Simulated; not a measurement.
This session for a comparison of functionals at one structure of CsEu3, space group Fm-3m with the program, Python API holds a mistake.

Run as a notebook:

**Cell 1**
```python
from dataclasses import dataclass

import dft
from pymatgen.core import Lattice, Structure
from pymatgen.io.ase import AseAtomsAdaptor
```

**Cell 2**
```python
@dataclass
class Options:
    kgrid: tuple[int, ...] = (5, 5, 5)
    occupations: str = 'Fermi-Dirac'
    smearing_width: float = 0.1
```

**Cell 3**
```python
cfg = Options()

pmg_structure = Structure(
    Lattice([(0.0, 4.768532, 4.768532), (4.768532, 0.0, 4.768532), (4.768532, 4.768532, 0.0)]),
    ['Cs', 'Eu', 'Eu', 'Eu'],
    [
        (0.0, 0.0, 0.0),
        (0.25, 0.25, 0.25),
        (0.75, 0.75, 0.75),
        (0.5, 0.5, 0.5),
    ],
)
structure = dft.Crystal.from_ase(AseAtomsAdaptor.get_atoms(pmg_structure)).moments(Eu=7)

model = (
    structure.calculation()
    .basis(17 * dft.Ha)
    .kpoints(*cfg.kgrid)
    .occupations(cfg.occupations, width=cfg.smearing_width)
    .spin(dft.SpinTreatment.COLLINEAR)
)
```

**Cell 4**
```python
rows = []
for value in ['rpbe', 'blyp', 'pbesol', 'revpbe', 'lda']:
    data = model.functional(value).run().report
    rows.append((value, data['free_energy_ev'] / len(data['lattice']['sites']), data['n_iterations'], sum(data['stress_gpa'][i][i] for i in range(3)) / 3, data['magnetization_mub'], data['n_kpoints']))
```
Output:
```text
Traceback (most recent call last):
  File "<cell 4>", line 4, in <module>
    rows.append((value, data['free_energy_ev'] / len(data['lattice']['sites']), data['n_iterations'], sum(data['stress_gpa'][i][i] for i in range(3)) / 3, data['magnetization_mub'], data['n_kpoints']))
                                                                                                      ~~~^^^^^^^^^^^^^^^^^^^^^^^^^^^^^^^^^^^^^^^^^^^^
  File "<cell 4>", line 4, in <genexpr>
    rows.append((value, data['free_energy_ev'] / len(data['lattice']['sites']), data['n_iterations'], sum(data['stress_gpa'][i][i] for i in range(3)) / 3, data['magnetization_mub'], data['n_kpoints']))
                                                                                                          ~~~~^^^^^^^^^^^^^^
KeyError: 'stress_gpa'
```

What is wrong, and how is it mended?

The fault: the script reads a product that it never asked for. Mended:

```diff
--- before
+++ after
@@
     .spin(dft.SpinTreatment.COLLINEAR)
+    .stress()
 )
```

Run as a notebook:

(earlier cells as before)

In [3]:
```python
cfg = Options()

pmg_structure = Structure(
    Lattice([(0.0, 4.768532, 4.768532), (4.768532, 0.0, 4.768532), (4.768532, 4.768532, 0.0)]),
    ['Cs', 'Eu', 'Eu', 'Eu'],
    [
        (0.0, 0.0, 0.0),
        (0.25, 0.25, 0.25),
        (0.75, 0.75, 0.75),
        (0.5, 0.5, 0.5),
    ],
)
structure = dft.Crystal.from_ase(AseAtomsAdaptor.get_atoms(pmg_structure)).moments(Eu=7)

model = (
    structure.calculation()
    .basis(17 * dft.Ha)
    .kpoints(*cfg.kgrid)
    .occupations(cfg.occupations, width=cfg.smearing_width)
    .spin(dft.SpinTreatment.COLLINEAR)
    .stress()
)
```

In [4]:
```python
rows = []
for value in ['rpbe', 'blyp', 'pbesol', 'revpbe', 'lda']:
    data = model.functional(value).run().report
    rows.append((value, data['free_energy_ev'] / len(data['lattice']['sites']), data['n_iterations'], sum(data['stress_gpa'][i][i] for i in range(3)) / 3, data['magnetization_mub'], data['n_kpoints']))
```

In [5]:
```python
print('  functional   F/atom (eV)    iterations       P (GPa)  moment (muB)      k-points')
for row in rows:
    print(f'{str(row[0]):>12s}  {row[1]:12.5f}  {row[2]:12d}  {row[3]:12.3f}  {row[4]:12.3f}  {row[5]:12d}')
```
```text
  functional   F/atom (eV)    iterations       P (GPa)  moment (muB)      k-points
        rpbe   -8002.86127            15         0.618        23.206            10
        blyp   -8012.66506            13         0.491        22.368            10
      pbesol   -7894.46784            14        -1.006        22.837            10
      revpbe   -7999.81915            14         0.414        23.138            10
         lda   -7800.09572            14        -1.722        22.509            10
```

What to keep in mind:
- Open f shells: without a Hubbard U, without spin-orbit coupling; the state reached hangs on the start and needn't be the lowest.
- BLYP can be off by several per cent in the lattices of metals, and by several GPa in the pressure at a fixed cell.
- For a metal this k-point mesh is coarse: on a finer one energies can move by several to tens of meV an atom and pressures by half a GPa or more, differences at one mesh by less.
- The overall sign of a collinear moment is arbitrary, and semilocal functionals can give small moments to compounds that are paramagnetic.
- Pressure is positive in compression.
- The structure comes from a database of computed cells and needn't be a stable or known phase.
- Total energies of different functionals can't be compared; pressures, moments and gaps at this one structure can.
- Wall time of the script: 120 s on 1 thread of Arm Neoverse V2, with other jobs on the host, peak memory 0.78 GiB.
